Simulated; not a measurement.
**BN: shifting one sublattice**

The task, for BN: measure how stiffly every N atom is held.

Computed with an electronic-structure code (DFT PBE+D3(BJ), scalar-relativistic, plane waves, PAW, unless a step's input says otherwise).

## (1) Starting point

It takes space group P6_3/mmc (No. 194, hexagonal). The conventional cell has a = 2.504 Å, b = 2.504 Å, c = 6.661 Å, α = 90.00°, β = 90.00°, γ = 120.00°. B (site symmetry -6m2) is surrounded by 3 N at 1.45 Å. N (site symmetry -6m2) has 3 B at 1.45 Å as nearest neighbours.

Structure file:

```
B N
1.0
     2.50399    0.00000    0.00000
    -1.25200    2.16852    0.00000
     0.00000    0.00000    6.66120
B N
2 2
Direct
  0.33333 0.66667 0.25000
  0.66667 0.33333 0.75000
  0.33333 0.66667 0.75000
  0.66667 0.33333 0.25000
```

The structure comes from the Crystallography Open Database.

## (2) A first look at the start

input.yaml

```yaml
crystal:
  lattice:
    - [2.5039917043, 0.0, 0.0]
    - [-1.2519958522, 2.1685204268, 0.0]
    - [0.0, 0.0, 6.6612]
  atoms:
    - { symbol: B, position: [0.3333333333, 0.6666666667, 0.25] }
    - { symbol: B, position: [0.6666666667, 0.3333333333, 0.75] }
    - { symbol: "N", position: [0.3333333333, 0.6666666667, 0.75] }
    - { symbol: "N", position: [0.6666666667, 0.3333333333, 0.25] }
basis:
  ecutwfc: 300.0
kpoints:
  mp_grid: { grid: [12, 12, 4] }
hamiltonian:
  xc: pbe
  dispersion: d3bj
scf:
  occupations: { method: gaussian, width: 0.1 }
output:
  forces: true
  stress: true
  eigenvalues: true
```

Launch:

```bash
$ dft run input.yaml --threads 1 --pin off --max-ram 2560MiB --backend cpu --events-out ev --progress --plain --runs-dir out
```

Output (excerpt; [...] marks lines left out):

```text
[...]
SCF converged after 6 iterations
Free energy (F): -1084.766315 eV
[...]
E sigma→0 (E₀):  -1084.766315 eV
Fermi energy:    6.871002 eV
[...]
--- Forces (eV/Å), atoms counted from 1 ---
  atom   1  B      0.00000000    -0.00000000     0.00000000
  atom   2  B     -0.00000000     0.00000000     0.00000000
  atom   3  N      0.00000000    -0.00000000     0.00000000
  atom   4  N     -0.00000000     0.00000000     0.00000000
[...]
--- Stress (GPa, compression-positive) ---
        2.881148      -0.000000       0.000000
       -0.000000       2.881148       0.000000
        0.000000       0.000000      -0.171547
  P = ⅓ Tr σ = 1.8636 GPa (18.636 kbar)
--- Band table (eV; the first three rows and the last of 57) ---
  k-point 0: bands = ["-13.1136", "-12.8306", "-1.4798", "0.6412", "3.3607", "3.3607", "3.4414", "3.4414", "9.9379", "15.0086", "16.3282", "16.3282"]
[...]
```

Run time: 1 s. Hardware: 1 thread of Intel Xeon at 2.70GHz, shared host; peak memory 0.3 GiB.

No relaxation comes first: the listed cell is the starting point.

## (3) Zero of the scan

Edit input.yaml of step 2 so:

```diff
@@ -18,3 +18,3 @@
 scf:
-  occupations: { method: gaussian, width: 0.1 }
+  occupations: { method: gaussian, width: 0.05 }
 output:
```

Launch:

```bash
$ dft run input.yaml --threads 1 --pin off --max-ram 2560MiB --backend cpu --events-out ev --progress --plain --runs-dir out
```

Output (excerpt; [...] marks lines left out):

```text
Warning: basis.ecutwfc = 300 eV is below the records' recommended 420 eV, and the density's cutoff is lower with it unless basis.ecutrho_ratio is high enough to keep the records' density cutoff: compare with a run at a higher cutoff
Warning: RAYON_NUM_THREADS=1 ignored (pool sized by the plan → 1); use --threads N
[...]
Pseudopotentials: kind: paw
Pseudopotential: B, paw, valence charge 3, recommended cutoff 420 eV (normal), B.paw
Pseudopotential: N, paw, valence charge 5, recommended cutoff 420 eV (normal), N.paw
Functional definition: PBE
[...]
Crystal: 4 atoms, lattice volume = 36.170 Å³
Basis set: ecut = 300 eV, 427 PW (Γ), exchange–correlation on 30×30×80 points (8 copies of the dense FFT grid, shifted against one another)
Bands: 12, of which v1, the nominal top of the filled ones, is band 8 counted from 1 (7 counted from 0)
Symmetry: 24 space group operations
Space group: P63/mmc (ITA 194), of the structure as read, at distance tolerance 3.3e-5 Å
k-points: 57 of 576
[...]
SCF iter   1: F=—  HF=-1084.760195 eV  |F-HF|=—  |Δ(HF+E_count)|=         —  Δρ=1.11e-2  dr2=1.24e-2  ethr=1.77e-3  ⟨swp⟩=6.2  Hψ=4007  notcnv=0
[...]
SCF iter   6: F=-1084.766315 eV  HF=-1084.766315 eV  |F-HF|=1.14e-9  |Δ(HF+E_count)|=   1.54e-7  Δρ=3.07e-6  dr2=2.94e-9  ethr=6.25e-10  ⟨swp⟩=5.2  Hψ=3228  notcnv=0
[...]
SCF converged after 6 iterations
Free energy (F): -1084.766315 eV
[...]
E sigma→0 (E₀):  -1084.766315 eV
Fermi energy:    6.870750 eV
[...]
--- Forces (eV/Å), atoms counted from 1 ---
  atom   1  B      0.00000000    -0.00000000     0.00000000
  atom   2  B     -0.00000000     0.00000000     0.00000000
  atom   3  N      0.00000000    -0.00000000     0.00000000
  atom   4  N     -0.00000000     0.00000000     0.00000000
[...]
--- Stress (GPa, compression-positive) ---
        2.881147      -0.000000       0.000000
       -0.000000       2.881147       0.000000
        0.000000       0.000000      -0.171547
  P = ⅓ Tr σ = 1.8636 GPa (18.636 kbar)
--- Band table (eV; the first three rows and the last of 57) ---
  k-point 0: bands = ["-13.1136", "-12.8306", "-1.4798", "0.6412", "3.3607", "3.3607", "3.4414", "3.4414", "9.9379", "15.0086", "16.3282", "16.3282"]
[...]
```

Wall time 1.2 s (1 thread of Intel Xeon at 2.70GHz, shared host); peak memory 0.3 GiB.

The reference gives a free energy of -1084.7663 eV, pressure 1.86 GPa, largest force 0.000 eV/Å and gap on the mesh 4.28 eV.

## (4) Next: shifting one sublattice

Every N atom is moved by x along the Cartesian unit vector (-0.866, -0.500, 0.000); the cell and all other atoms stay fixed. Forces below are components along that vector, summed over the moved atoms.

## (5) Point x = -0.500 Å

Edit input.yaml of step 3 so:

```diff
@@ -8,4 +8,4 @@
     - { symbol: B, position: [0.6666666667, 0.3333333333, 0.75] }
-    - { symbol: "N", position: [0.3333333333, 0.6666666667, 0.75] }
-    - { symbol: "N", position: [0.6666666667, 0.3333333333, 0.25] }
+    - { symbol: "N", position: [0.563905291, 0.7819526455, 0.75] }
+    - { symbol: "N", position: [0.8972386243, 0.4486193122, 0.25] }
 basis:
```

Launch:

```bash
$ dft run input.yaml --threads 1 --pin off --max-ram 2560MiB --backend cpu --events-out ev --progress --plain --runs-dir out
```

Output (excerpt; [...] marks lines left out):

```text
Warning: basis.ecutwfc = 300 eV is below the records' recommended 420 eV, and the density's cutoff is lower with it unless basis.ecutrho_ratio is high enough to keep the records' density cutoff: compare with a run at a higher cutoff
Warning: RAYON_NUM_THREADS=1 ignored (pool sized by the plan → 1); use --threads N
[...]
[... 4 set-up lines as earlier in the session ...]
[...]
Crystal: 4 atoms, lattice volume = 36.170 Å³
Basis set: ecut = 300 eV, 427 PW (Γ), exchange–correlation on 30×30×80 points (8 copies of the dense FFT grid, shifted against one another)
Bands: 12, of which v1, the nominal top of the filled ones, is band 8 counted from 1 (7 counted from 0)
Symmetry: 4 space group operations
Space group: Amm2 (ITA 38), of the structure as read, at distance tolerance 3.3e-5 Å
k-points: 129 of 576 (time reversal used)
[...]
SCF iter   1: F=—  HF=-1071.449498 eV  |F-HF|=—  |Δ(HF+E_count)|=         —  Δρ=1.84e-2  dr2=3.44e-2  ethr=1.77e-3  ⟨swp⟩=6.2  Hψ=9432  notcnv=0
[...]
SCF iter   7: F=-1071.463678 eV  HF=-1071.463678 eV  |F-HF|=1.10e-8  |Δ(HF+E_count)|=   1.61e-8  Δρ=7.24e-6  dr2=7.50e-9  ethr=6.25e-10  ⟨swp⟩=4.4  Hψ=5438  notcnv=0
[...]
SCF converged after 7 iterations
Free energy (F): -1071.463678 eV
[...]
E sigma→0 (E₀):  -1071.463678 eV
Fermi energy:    7.078259 eV
[...]
--- Forces (eV/Å), atoms counted from 1 ---
  atom   1  B     59.18687567    34.17155860    -0.00000000
  atom   2  B      3.79133437     2.18892792    -0.00000000
  atom   3  N     -3.78081984    -2.18285735     0.00000000
  atom   4  N    -59.19758640   -34.17774244     0.00000000
[...]
--- Stress (GPa, compression-positive) ---
      221.015529      98.198235       0.000000
       98.198235     107.625973       0.000000
        0.000000       0.000000      -0.557586
  P = ⅓ Tr σ = 109.3613 GPa (1093.613 kbar)
--- Band table (eV; the first three rows and the last of 129) ---
  k-point 0: bands = ["-13.3238", "-12.7699", "-2.0921", "-1.7921", "-0.2078", "-0.1266", "5.2375", "6.1908", "9.7558", "14.0443", "14.3202", "14.6612"]
[...]
```

Wall time 3.6 s (1 thread of Intel Xeon at 2.70GHz, shared host); peak memory 0.34 GiB.

## (6) At x = 0.375 Å

Edit input.yaml of step 5 so:

```diff
@@ -8,4 +8,4 @@
     - { symbol: B, position: [0.6666666667, 0.3333333333, 0.75] }
-    - { symbol: "N", position: [0.563905291, 0.7819526455, 0.75] }
-    - { symbol: "N", position: [0.8972386243, 0.4486193122, 0.25] }
+    - { symbol: "N", position: [0.1604043651, 0.5802021825, 0.75] }
+    - { symbol: "N", position: [0.4937376984, 0.2468688492, 0.25] }
 basis:
```

Launch:

```bash
$ dft run input.yaml --threads 1 --pin off --max-ram 2560MiB --backend cpu --events-out ev --progress --plain --runs-dir out
```

Output (excerpt; [...] marks lines left out):

```text
[...]
SCF converged after 7 iterations
Free energy (F): -1078.251996 eV
[...]
E sigma→0 (E₀):  -1078.251996 eV
Fermi energy:    7.371551 eV
[...]
--- Forces (eV/Å), atoms counted from 1 ---
  atom   1  B     -5.30529340    -3.06301257     0.00000000
  atom   2  B    -29.09079562   -16.79557868     0.00000000
  atom   3  N     29.10202855    16.80206402    -0.00000000
  atom   4  N      5.29389837     3.05643365    -0.00000000
[...]
--- Stress (GPa, compression-positive) ---
      109.912126      40.543045       0.000000
       40.543045      63.097050       0.000000
        0.000000       0.000000      -0.388095
  P = ⅓ Tr σ = 57.5404 GPa (575.404 kbar)
--- Band table (eV; the first three rows and the last of 129) ---
  k-point 0: bands = ["-13.2402", "-12.9269", "-1.8253", "-0.7605", "0.1235", "0.1551", "6.0638", "6.4671", "9.7744", "13.1710", "13.2003", "14.8872"]
[...]
```

Wall time 3.4 s (1 thread of Intel Xeon at 2.70GHz, shared host); peak memory 0.34 GiB.

## (7) At x = -0.250 Å

Edit input.yaml of step 6 so:

```diff
@@ -8,4 +8,4 @@
     - { symbol: B, position: [0.6666666667, 0.3333333333, 0.75] }
-    - { symbol: "N", position: [0.1604043651, 0.5802021825, 0.75] }
-    - { symbol: "N", position: [0.4937376984, 0.2468688492, 0.25] }
+    - { symbol: "N", position: [0.4486193122, 0.7243096561, 0.75] }
+    - { symbol: "N", position: [0.7819526455, 0.3909763227, 0.25] }
 basis:
```

Launch:

```bash
$ dft run input.yaml --threads 1 --pin off --max-ram 2560MiB --backend cpu --events-out ev --progress --plain --runs-dir out
```

Output (excerpt; [...] marks lines left out):

```text
[...]
SCF converged after 6 iterations
Free energy (F): -1082.045116 eV
[...]
E sigma→0 (E₀):  -1082.045116 eV
Fermi energy:    7.191612 eV
[...]
--- Forces (eV/Å), atoms counted from 1 ---
  atom   1  B     13.95269847     8.05559421    -0.00000000
  atom   2  B      5.56184804     3.21113446    -0.00000000
  atom   3  N     -5.55389154    -3.20654078     0.00000000
  atom   4  N    -13.96045772    -8.06007402     0.00000000
[...]
--- Stress (GPa, compression-positive) ---
       45.079054      12.268386       0.000000
       12.268386      30.912742       0.000000
        0.000000       0.000000      -0.289049
  P = ⅓ Tr σ = 25.2342 GPa (252.342 kbar)
--- Band table (eV; the first three rows and the last of 129) ---
  k-point 0: bands = ["-13.1853", "-12.9055", "-1.6380", "0.4184", "0.5149", "0.8993", "5.8306", "6.0185", "9.8532", "13.2406", "13.3263", "14.9801"]
[...]
```

It took 3 s on 1 thread of Intel Xeon at 2.70GHz, shared host; peak memory 0.34 GiB.

## (8) At x = 0.125 Å

Edit input.yaml of step 7 so:

```diff
@@ -8,4 +8,4 @@
     - { symbol: B, position: [0.6666666667, 0.3333333333, 0.75] }
-    - { symbol: "N", position: [0.4486193122, 0.7243096561, 0.75] }
-    - { symbol: "N", position: [0.7819526455, 0.3909763227, 0.25] }
+    - { symbol: "N", position: [0.2756903439, 0.637845172, 0.75] }
+    - { symbol: "N", position: [0.6090236773, 0.3045118386, 0.25] }
 basis:
```

Launch:

```bash
$ dft run input.yaml --threads 1 --pin off --max-ram 2560MiB --backend cpu --events-out ev --progress --plain --runs-dir out
```

Output (excerpt; [...] marks lines left out):

```text
[...]
SCF converged after 6 iterations
Free energy (F): -1084.099371 eV
[...]
E sigma→0 (E₀):  -1084.099371 eV
Fermi energy:    6.754697 eV
[...]
--- Forces (eV/Å), atoms counted from 1 ---
  atom   1  B     -3.74901590    -2.16449534     0.00000000
  atom   2  B     -5.53416630    -3.19515240     0.00000000
  atom   3  N      5.53661981     3.19656894    -0.00000000
  atom   4  N      3.74653275     2.16306169    -0.00000000
[...]
--- Stress (GPa, compression-positive) ---
       12.610100       2.119219       0.000000
        2.119219      10.163037       0.000000
        0.000000       0.000000      -0.210483
  P = ⅓ Tr σ = 7.5209 GPa (75.209 kbar)
--- Band table (eV; the first three rows and the last of 129) ---
  k-point 0: bands = ["-13.1349", "-12.8534", "-1.5204", "0.5841", "1.9386", "2.0286", "4.7799", "4.8402", "9.9199", "14.4533", "14.5726", "15.0053"]
[...]
```

Wall time 3.4 s (1 thread of Intel Xeon at 2.70GHz, shared host); peak memory 0.34 GiB.

[end of part 1 of 2]
